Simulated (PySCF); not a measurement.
**Solver options tried on RbN⁺**

Aim: find out which solver settings change the answer for RbN⁺.

Program: PySCF 2.14.0. Level of theory: each script names its method and basis. These are calculated values, not measurements.

7 further runs of the same task are left out: 1 for a known fault of the program, 6 that didn't finish.

## Step 1: Starting geometry

RbN⁺: 2 atoms, charge 1, spin multiplicity 2.

Bond lengths: Rb1–N2 2.815 Å.

## Step 2: Base script

File input.py:

```python
from pyscf import gto, dft

mol = gto.M(
    atom='Rb 0 0 0; N 0 0 2.815',
    basis='sbkjc',
    ecp={'Rb': 'sbkjc', 'N': 'sbkjc'},
    charge=1,
    spin=1,
    verbose=4,
)
mf = dft.UKS(mol, xc='hse06')
mf.kernel()
mf.dip_moment()
print('orbital energies (hartree):', [e[max(0, n-3):n+3].round(4) for e, n in zip(mf.mo_energy, mol.nelec)])
```

Run with:

```console
python input.py
```

Its log is not repeated here.

Base result: E(SCF) = -9.636090 Eh, ⟨S²⟩ = 0.750.

The bond length is a typed value, not an optimised one. The dipole of an ion depends on the origin.

## Step 3: Damping 0.95

Edit 1 changes damping: none → 0.95.

input.py: that of step 2 with these lines changed.

```diff
@@ -11,2 +11,4 @@
 mf = dft.UKS(mol, xc='hse06')
+mf.damp = 0.95
+mf.diis_start_cycle = 8
 mf.kernel()
```

Run with:

```console
python input.py
```

Output:

```text
PySCF version 2.14.0

[INPUT] verbose = 4
[INPUT] num. atoms = 2
[INPUT] num. electrons = 5
[INPUT] charge = 1
[INPUT] spin (= nelec alpha-beta = 2S) = 1
[INPUT] symmetry False subgroup None
[INPUT] Mole.unit = angstrom
[INPUT] Symbol           X                Y                Z      unit          X                Y                Z       unit  Magmom
[INPUT]  1 Rb     0.000000000000   0.000000000000   0.000000000000 AA    0.000000000000   0.000000000000   0.000000000000 Bohr   0.0
[INPUT]  2 N      0.000000000000   0.000000000000   2.815000000000 AA    0.000000000000   0.000000000000   5.319579040651 Bohr   0.0

nuclear repulsion = 0.939923998081705
number of shells = 8
number of NR pGTOs = 32
number of NR cGTOs = 16
basis = sbkjc
ecp = {'Rb': 'sbkjc', 'N': 'sbkjc'}

******** <class 'pyscf.dft.uks.UKS'> ********
method = UKS
initial guess = minao
damping factor = 0.95
level_shift factor = 0
DIIS = <class 'pyscf.scf.diis.CDIIS'>
diis_start_cycle = 8
diis_space = 8
diis_damp = 0
SCF conv_tol = 1e-09
SCF conv_tol_grad = None
SCF max_cycles = 50
direct_scf = True
direct_scf_tol = 1e-13
number electrons alpha = 3  beta = 2
XC library pyscf.dft.libxc version 7.0.0
    S. Lehtola, C. Steigemann, M. J.T. Oliveira, and M. A.L. Marques.,  SoftwareX 7, 1–5 (2018)
XC functionals = hse06
    J. Heyd, G. E. Scuseria, and M. Ernzerhof.,  J. Chem. Phys. 118, 8207 (2003)
    J. Heyd, G. E. Scuseria, and M. Ernzerhof.,  J. Chem. Phys. 124, 219906 (2006)
    A. V. Krukau, O. A. Vydrov, A. F. Izmaylov, and G. E. Scuseria.,  J. Chem. Phys. 125, 224106 (2006)
radial grids:
    Treutler-Ahlrichs [JCP 102, 346 (1995); DOI:10.1063/1.469408] (M4) radial grids

becke partition: Becke, JCP 88, 2547 (1988); DOI:10.1063/1.454033
pruning grids: <function nwchem_prune>
grids dens level: 3
symmetrized grids: False
atomic radii adjust function: <function treutler_atomic_radii_adjust>
small_rho_cutoff = 0
Set gradient conv threshold to 3.16228e-05
tot grids = 35816
init E= -9.18094321721875

[... the frontier-level lines of each cycle are left out ...]

cycle= 1 E= -7.55236692783218  delta_E= 1.63  |g|= 1.08  |ddm|= 1.74
cycle= 2 E= -9.1987604745059  delta_E= -1.65  |g|= 0.698  |ddm|= 0.961
cycle= 3 E= -9.42630395841247  delta_E= -0.228  |g|= 0.507  |ddm|= 0.305
cycle= 4 E= -9.49218938786508  delta_E= -0.0659  |g|= 0.428  |ddm|= 0.125
cycle= 5 E= -9.52800777650941  delta_E= -0.0358  |g|= 0.374  |ddm|= 0.0792
cycle= 6 E= -9.55173247880314  delta_E= -0.0237  |g|= 0.332  |ddm|= 0.0592
cycle= 7 E= -9.56888415186756  delta_E= -0.0172  |g|= 0.297  |ddm|= 0.0478
cycle= 8 E= -9.61670798713518  delta_E= -0.0478  |g|= 0.168  |ddm|= 0.611
cycle= 9 E= -9.62939811415205  delta_E= -0.0127  |g|= 0.0997  |ddm|= 0.354
cycle= 10 E= -9.63608471414392  delta_E= -0.00669  |g|= 0.00119  |ddm|= 0.129
cycle= 11 E= -9.63608606180892  delta_E= -1.35e-06  |g|= 0.000145  |ddm|= 0.0021
cycle= 12 E= -9.63608611483441  delta_E= -5.3e-08  |g|= 3.88e-05  |ddm|= 0.00051
cycle= 13 E= -9.63608613527091  delta_E= -2.04e-08  |g|= 3.65e-05  |ddm|= 0.000311
cycle= 14 E= -9.63608615429118  delta_E= -1.9e-08  |g|= 3.64e-05  |ddm|= 0.000291
cycle= 15 E= -9.63608616444773  delta_E= -1.02e-08  |g|= 3.64e-05  |ddm|= 0.000156
cycle= 16 E= -9.63608762349445  delta_E= -1.46e-06  |g|= 4.44e-05  |ddm|= 0.0248
cycle= 17 E= -9.63608842723298  delta_E= -8.04e-07  |g|= 4.2e-05  |ddm|= 0.0148
cycle= 18 E= -9.63608971565392  delta_E= -1.29e-06  |g|= 0.000315  |ddm|= 0.0744
cycle= 19 E= -9.63608925083688  delta_E= 4.65e-07  |g|= 0.000541  |ddm|= 0.0133
cycle= 20 E= -9.63608761126575  delta_E= 1.64e-06  |g|= 0.000546  |ddm|= 0.0972
cycle= 21 E= -9.63608988072282  delta_E= -2.27e-06  |g|= 0.000143  |ddm|= 0.0776
cycle= 22 E= -9.63608990795656  delta_E= -2.72e-08  |g|= 8.42e-06  |ddm|= 0.0104
cycle= 23 E= -9.63608992262657  delta_E= -1.47e-08  |g|= 5.2e-06  |ddm|= 0.000933
cycle= 24 E= -9.63608992270886  delta_E= -8.23e-11  |g|= 1.03e-06  |ddm|= 0.000288
Extra cycle  E= -9.63608992271  delta_E= -1.14e-12  |g|= 4.92e-07  |ddm|= 2.4e-06
converged SCF energy = -9.63608992271  <S^2> = 0.75032079  2S+1 = 2.0003208

WARN: System has nonzero charge 1; the dipole moment is origin-dependent.
Location of origin: [0. 0. 0.]

Dipole moment(X, Y, Z, Debye):  0.00000,  0.00000,  0.10498
orbital energies (hartree): [array([-0.961 , -0.5389, -0.4749, -0.4022, -0.1601, -0.1061]), array([-0.8813, -0.4526, -0.3737, -0.3085, -0.1572])]
```

Wall time 5.2 s (1 thread, shared host).

Outcome: E(SCF) = -9.636090 Eh (no change), 24 cycles, ⟨S²⟩ = 0.750.

The script also starts DIIS later, which adds to the count of cycles.

## Step 4: Point-group symmetry on

Edit 2 changes point-group symmetry: off → on.

input.py: that of step 2 with these lines changed.

```diff
@@ -8,2 +8,3 @@
     spin=1,
+    symmetry=True,
     verbose=4,
```

Run with:

```console
python input.py
```

Output:

```text
[lines on the frontier levels of each cycle are left out]
[... 7 set-up lines left out, the same as in an earlier log ...]
[INPUT] symmetry True subgroup None
[... 6 set-up lines left out, the same as in an earlier log ...]
point group symmetry = Coov
symmetry origin: [0.         0.         0.84629667]
symmetry axis x: [1. 0. 0.]
symmetry axis y: [0. 1. 0.]
symmetry axis z: [0. 0. 1.]
num. orbitals of irrep A1 = 8
num. orbitals of irrep E1x = 4
num. orbitals of irrep E1y = 4
[... 6 set-up lines left out, the same as in an earlier log ...]
******** <class 'pyscf.dft.uks_symm.SymAdaptedUKS'> ********
method = SymAdaptedUKS
[... 1 set-up line left out, the same as in an earlier log ...]
damping factor = 0
[... 2 set-up lines left out, the same as in an earlier log ...]
diis_start_cycle = 1
[... 20 set-up lines left out, the same as in an earlier log ...]
symmetrized grids: True
[... 2 set-up lines left out, the same as in an earlier log ...]
Freeze 0 electrons in irreps []
    5 free electrons in irreps A1 E1x E1y
[... 2 set-up lines left out, the same as in an earlier log ...]
init E= -9.18094321721875

cycle= 1 E= -7.5523669037075  delta_E= 1.63  |g|= 1.08  |ddm|= 1.74

cycle= 2 E= -9.39294015673347  delta_E= -1.84  |g|= 0.622  |ddm|=    2
cycle= 3 E= -9.68490678474671  delta_E= -0.292  |g|= 0.14  |ddm|= 0.838
cycle= 4 E= -9.69879346569545  delta_E= -0.0139  |g|= 0.00616  |ddm|= 0.199
cycle= 5 E= -9.69881949340479  delta_E= -2.6e-05  |g|= 0.000425  |ddm|= 0.00796
cycle= 6 E= -9.69881971351771  delta_E= -2.2e-07  |g|= 2.3e-05  |ddm|= 0.000863
cycle= 7 E= -9.69881971397705  delta_E= -4.59e-10  |g|= 1.26e-06  |ddm|= 3.14e-05
Extra cycle  E= -9.69881971397843  delta_E= -1.37e-12  |g|= 2.3e-07  |ddm|= 1.98e-06
converged SCF energy = -9.69881971397843  <S^2> = 1.7501877  2S+1 = 2.8285598

WARN: System has nonzero charge 1; the dipole moment is origin-dependent.
Location of origin: [0. 0. 0.]

Dipole moment(X, Y, Z, Debye):  0.00000,  0.00000,  0.27258
orbital energies (hartree): [array([-0.946 , -0.5244, -0.5244, -0.3335, -0.1552, -0.1032]), array([-0.8668, -0.5114, -0.2986, -0.2986, -0.1547])]
```

Run time: 2.5 s. Hardware: 1 thread, shared host.

This run: E(SCF) = -9.698820 Eh (-1.7070 eV from the base), 7 cycles, ⟨S²⟩ = 1.750.

⟨S²⟩ = 1.75 against 0.75 for a pure state: the determinant is spin-contaminated.

## Step 5: Smearing width 0.05 hartree

Edit 3 changes smearing width: none → 0.05 hartree.

input.py: that of step 2 with these lines changed.

```diff
@@ -1,2 +1,2 @@
-from pyscf import gto, dft
+from pyscf import gto, dft, scf
 
@@ -11,2 +11,3 @@
 mf = dft.UKS(mol, xc='hse06')
+mf = scf.addons.smearing_(mf, sigma=0.05, method='fermi')
 mf.kernel()
```

Run with:

```console
python input.py
```

Output:

```text
[... 20 set-up lines left out, the same as in an earlier log ...]
******** <class 'pyscf.scf.smearing.SmearingUKS'> ********
method = SmearingUKS
[... 30 set-up lines left out, the same as in an earlier log ...]
init E= -9.18094321721875
    sigma = 0.05  Optimized mu = -0.0966287815169  entropy = 7.7296571424
    Total E(T) = -7.8783017359974  Free energy = -8.2647845931172  E0 = -8.0715431645573
cycle= 1 E= -7.8783017359974  delta_E=  1.3  |g|= 1.98  |ddm|= 1.81
    sigma = 0.05  Optimized mu = -1.50912185408  entropy = 4.15499595367
    Total E(T) = -9.22390641693536  Free energy = -9.4316562146191  E0 = -9.32778131577723
cycle= 2 E= -9.22390641693536  delta_E= -1.35  |g|= 1.04  |ddm|= 1.52
    sigma = 0.05  Optimized mu = -0.761731724549  entropy = 4.15388730815
    Total E(T) = -9.49455207078744  Free energy = -9.70224643619511  E0 = -9.59839925349127
cycle= 3 E= -9.49455207078744  delta_E= -0.271  |g|= 0.386  |ddm|= 0.526
    sigma = 0.05  Optimized mu = -0.458421284573  entropy = 4.23953624807
    Total E(T) = -9.53487565265858  Free energy = -9.74685246506203  E0 = -9.64086405886031
cycle= 4 E= -9.53487565265858  delta_E= -0.0403  |g|= 0.0168  |ddm|= 0.255
    sigma = 0.05  Optimized mu = -0.451655690416  entropy = 4.26405445174
    Total E(T) = -9.53368404570768  Free energy = -9.74688676829493  E0 = -9.6402854070013
cycle= 5 E= -9.53368404570768  delta_E= 0.00119  |g|= 0.0022  |ddm|= 0.0036
    sigma = 0.05  Optimized mu = -0.452707266233  entropy = 4.26449083257
    Total E(T) = -9.53366319024376  Free energy = -9.74688773187249  E0 = -9.64027546105813
cycle= 6 E= -9.53366319024376  delta_E= 2.09e-05  |g|= 0.000373  |ddm|= 0.00104
    sigma = 0.05  Optimized mu = -0.452850784612  entropy = 4.26474375154
    Total E(T) = -9.53365056125324  Free energy = -9.74688774883042  E0 = -9.64026915504183
cycle= 7 E= -9.53365056125324  delta_E= 1.26e-05  |g|= 2.88e-05  |ddm|= 0.000155
    sigma = 0.05  Optimized mu = -0.452836654802  entropy = 4.2647717563
    Total E(T) = -9.53364916137046  Free energy = -9.7468877491856  E0 = -9.64026845527803
cycle= 8 E= -9.53364916137046  delta_E= 1.4e-06  |g|= 1.22e-06  |ddm|= 2.95e-05
    sigma = 0.05  Optimized mu = -0.452837132503  entropy = 4.26476871371
    Total E(T) = -9.53364931350672  Free energy = -9.74688774919199  E0 = -9.64026853134936
cycle= 9 E= -9.53364931350672  delta_E= -1.52e-07  |g|= 4.28e-07  |ddm|= 6.67e-06
    sigma = 0.05  Optimized mu = -0.452837345839  entropy = 4.26476818983
    Total E(T) = -9.53364933970057  Free energy = -9.74688774919207  E0 = -9.64026854444632
cycle= 10 E= -9.53364933970057  delta_E= -2.62e-08  |g|= 1.75e-08  |ddm|= 3.33e-07
    sigma = 0.05  Optimized mu = -0.452837335224  entropy = 4.26476820666
    Total E(T) = -9.53364933885927  Free energy = -9.74688774919206  E0 = -9.64026854402567
cycle= 11 E= -9.53364933885927  delta_E= 8.41e-10  |g|= 4.71e-09  |ddm|= 9.37e-09
    sigma = 0.05  Optimized mu = -0.452837333408  entropy = 4.26476820649
    Total E(T) = -9.5336493388675  Free energy = -9.74688774919207  E0 = -9.64026854402978
Extra cycle  E= -9.5336493388675  delta_E= -8.22e-12  |g|= 1.55e-09  |ddm|= 4.69e-09
converged SCF energy = -9.5336493388675  <S^2> = -1.4210855e-14  2S+1 = 1

WARN: System has nonzero charge 1; the dipole moment is origin-dependent.
Location of origin: [0. 0. 0.]

Dipole moment(X, Y, Z, Debye):  0.00000, -0.00000,  0.47561
orbital energies (hartree): [array([-0.9503, -0.4599, -0.4485, -0.4485, -0.1689, -0.1149]), array([-0.9503, -0.4599, -0.4485, -0.4485, -0.1689])]
```

It took 3.3 s on 1 thread, shared host.

Outcome: E(SCF) = -9.533649 Eh, 11 cycles, ⟨S²⟩ = 0.000.

Smearing with one chemical potential does not keep the typed spin. The energy is that at the smeared occupations, without the entropy term. Smearing with one chemical potential need not keep the typed spin, and ⟨S²⟩ has no meaning at fractional occupations. Both spins end with the same levels: the smearing has lost the typed open shell.

## Step 6: Convergence threshold 1e-05 hartree

Edit 4 changes convergence threshold: default → 1e-05 hartree.

input.py: that of step 2 with these lines changed.

```diff
@@ -11,2 +11,3 @@
 mf = dft.UKS(mol, xc='hse06')
+mf.conv_tol = 1e-05
 mf.kernel()
```

Run with:

```console
python input.py
```

Output:

```text
[... 29 set-up lines left out, the same as in an earlier log ...]
SCF conv_tol = 1e-05
[... 20 set-up lines left out, the same as in an earlier log ...]
Set gradient conv threshold to 0.00316228
[... 1 set-up line left out, the same as in an earlier log ...]
init E= -9.18094321721875

[... the frontier-level lines of each cycle are left out ...]

cycle= 1 E= -7.55236692783218  delta_E= 1.63  |g|= 1.08  |ddm|= 1.74
cycle= 2 E= -9.30534130402142  delta_E= -1.75  |g|= 0.638  |ddm|= 1.99
cycle= 3 E= -9.62182724746536  delta_E= -0.316  |g|= 0.141  |ddm|= 0.875
cycle= 4 E= -9.63607480043046  delta_E= -0.0142  |g|= 0.00413  |ddm|=  0.2
cycle= 5 E= -9.636086020865  delta_E= -1.12e-05  |g|= 0.000209  |ddm|= 0.00524
cycle= 6 E= -9.63608609474602  delta_E= -7.39e-08  |g|= 4.6e-05  |ddm|= 0.000556
Extra cycle  E= -9.63608611251178  delta_E= -1.78e-08  |g|= 3.74e-05  |ddm|= 0.000261
converged SCF energy = -9.63608611251178  <S^2> = 0.7503206  2S+1 = 2.0003206

WARN: System has nonzero charge 1; the dipole moment is origin-dependent.
Location of origin: [0. 0. 0.]

Dipole moment(X, Y, Z, Debye): -0.00000,  0.00000,  0.10498
orbital energies (hartree): [array([-0.961 , -0.5389, -0.4749, -0.4022, -0.1601, -0.1061]), array([-0.8813, -0.4527, -0.3737, -0.3085, -0.1572])]
```

Run time: 2.2 s. Hardware: 1 thread, shared host.

Outcome: E(SCF) = -9.636086 Eh (+0.0001 eV from the base), 6 cycles, ⟨S²⟩ = 0.750.

## Step 7: All runs together

| run | E(SCF) (hartree) | from base (eV) | cycles | gap, α spin (eV) |
| --- | --- | --- | --- | --- |
| base | -9.636090 | 0 | 20 | 1.98 |
| damping 0.95 | -9.636090 | 0.0000 | 24 | 1.98 |
| point-group symmetry on | -9.698820 | -1.7070 | 7 | 5.19 |
| smearing width 0.05 hartree | -9.533649 | not comparable | 11 | n/a |
| convergence threshold 1e-05 hartree | -9.636086 | +0.0001 | 6 | 1.98 |

Wall time on 1 thread, shared host, start-up included: base 4.8 s; damping 0.95 5.2 s; point-group symmetry on 2.5 s; smearing width 0.05 hartree 3.3 s; convergence threshold 1e-05 hartree 2.2 s.

Distance from each run's final energy (log10 hartree) by cycle:

| run | cycle 1 | cycle 2 | cycle 3 | cycle 5 | cycle 8 | cycle 12 |
| --- | --- | --- | --- | --- | --- | --- |
| base | 0.3 | -0.5 | -1.8 | -5.4 | -5.4 | -5.6 |
| damping 0.95 | 0.3 | -0.4 | -0.7 | -1.0 | -1.7 | -5.4 |
| point-group symmetry on | 0.3 | -0.5 | -1.9 | -6.7 | done | done |
| smearing width 0.05 hartree | 0.2 | -0.5 | -1.4 | -4.5 | -6.8 | done |
| convergence threshold 1e-05 hartree | 0.3 | -0.5 | -1.8 | -7.0 | done | done |

In words: No change of the SCF energy comes from damping 0.95. Of the runs whose energies can be compared, “point-group symmetry on” moves the SCF energy most (-1.707 eV). With point-group symmetry on the SCF ends in another solution, 1.71 eV lower: the path to self-consistency decides the state here. The base needs 20 cycles and the run with damping 0.95 needs 24.
